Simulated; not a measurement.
# ErO: one candidate of a structure search

Aim: relax a trial structure of ErO and see where it ends.

Method: DFT PBE, scalar-relativistic, plane waves, PAW; 4f electrons in the core of a trivalent norm-conserving potential.

## (1) The starting structure

It takes space group P-6m2 (No. 187, hexagonal). Conventional cell: a = 3.217 Å, b = 3.217 Å, c = 3.139 Å, α = 90.00°, β = 90.00°, γ = 120.00°. Er (site symmetry -6m2) has 6 O at 2.43 Å in its first shell of neighbours. O (site symmetry -6m2) has 6 Er at 2.43 Å in its first shell of neighbours.

Structure file:

```
Er O
1.0
     3.21709    0.00000    0.00000
    -1.60854    2.78608    0.00000
     0.00000    0.00000    3.13875
Er O
1 1
Cartesian
  1.6085 0.9287 1.5694
  0.0000 1.8574 0.0000
```

Recipe of the guess: species swapped into a database cell of NbN (P-6m2, No. 187), with Er on the Nb sites and O on the N sites. Its size is a rough estimate.

## (2) A first look at the guess

File input.yaml:

```yaml
crystal:
  lattice:
    - [3.21708615, 0.0, 0.0]
    - [-1.60854308, 2.78607833, 0.0]
    - [0.0, 0.0, 3.13874633]
  atoms:
    - { symbol: Er, position: [0.66666667, 0.33333333, 0.5] }
    - { symbol: O, position: [0.33333333, 0.66666667, 0.0] }
basis:
  ecutwfc: 770
kpoints:
  mp_grid: { grid: [6, 6, 6] }
hamiltonian:
  xc: pbe
  pseudopotentials:
    kind: paw
    paw: { Er: "pseudopotentials/pbe/nc/lanthanide_3plus/Er.nc.paw" }
scf:
  occupations: { method: gaussian, width: 0.1 }
  lower_state_search: "off"
output:
  forces: true
  stress: true
  eigenvalues: true
```

Started as:

```
> dft run input.yaml --threads 1 --pin off --max-ram 2560MiB --backend cpu --events-out ev --progress --plain --runs-dir out
```

What it wrote, cut to the lines that bear on the results:

```text
Warning: RAYON_NUM_THREADS=1 ignored (pool sized by the plan → 1); use --threads N
Er: read from a norm-conserving record beside PAW files; such a site has no one-centre terms, and under a hybrid no exact exchange with its core (scaled_semilocal), whatever hamiltonian.pseudopotentials.frozen_core_exchange says
[...]
Pseudopotentials: kind: paw
Pseudopotential: Er, nc, valence charge 11, recommended cutoff 761.918815 eV (normal), <dir>
Pseudopotential: O, paw, valence charge 6, recommended cutoff 420 eV (normal), O.paw
Functional definition: PBE
[...]
Crystal: 2 atoms, lattice volume = 28.133 Å³
Basis set: ecut = 770 eV, 1353 PW (Γ), exchange–correlation on 60×60×60 points (8 copies of the dense FFT grid, shifted against one another)
Bands: 13, of which v1, the nominal top of the filled ones, is band 9 counted from 1 (8 counted from 0)
Symmetry: 12 space group operations
Space group: P-6m2 (ITA 187), of the structure as read, at distance tolerance 3.0e-5 Å
k-points: 28 of 216 (time reversal used)
[...]
SCF iter   1: F=—  HF=-1798.874459 eV  |F-HF|=—  |Δ(HF+E_count)|=         —  Δρ=9.89e-2  dr2=2.49e0  ethr=3.10e-3  ⟨swp⟩=5.0  Hψ=1802  notcnv=0
[...]
SCF iter   7: F=-1798.357995 eV  HF=-1798.357995 eV  |F-HF|=2.86e-9  |Δ(HF+E_count)|=   9.87e-9  Δρ=4.67e-6  dr2=3.99e-9  ethr=5.88e-10  ⟨swp⟩=7.2  Hψ=1813  notcnv=0
[...]
SCF converged after 7 iterations
Free energy (F): -1798.357995 eV
[...]
E sigma→0 (E₀):  -1798.350000 eV
Entropy (-TS):   -0.015991 eV (-7.995 meV/atom)
Fermi energy:    14.640006 eV
[...]
--- Forces (eV/Å), atoms counted from 1 ---
  atom   1  Er    -0.00000000    -0.00000000     0.00000000
  atom   2  O      0.00000000    -0.00000000     0.00000000
[...]
--- Stress (GPa, compression-positive) ---
        0.022467       0.000000      -0.000000
        0.000000       0.022467       0.000000
       -0.000000       0.000000      -5.886699
  P = ⅓ Tr σ = -1.9473 GPa (-19.473 kbar)
--- Band table (eV; the first three rows and the last of 28) ---
  k-point 0: bands = ["-36.5374", "-10.0609", "-9.9822", "-9.9822", "-5.5183", "9.6772", "9.6772", "10.2098", "12.4615", "14.6232", "18.2171", "18.2171", "20.9710"]
[...]
```

Wall time 3.6 s (1 thread of Intel Xeon at 2.50GHz (Skylake/Cascade Lake), shared host); peak memory 0.31 GiB.

The probe gives pressure -1.9 GPa, largest force 0.00 eV/Å, gap on this mesh none (metal). The coarse relaxation is skipped.

(Part 1 of 2 ends here.)
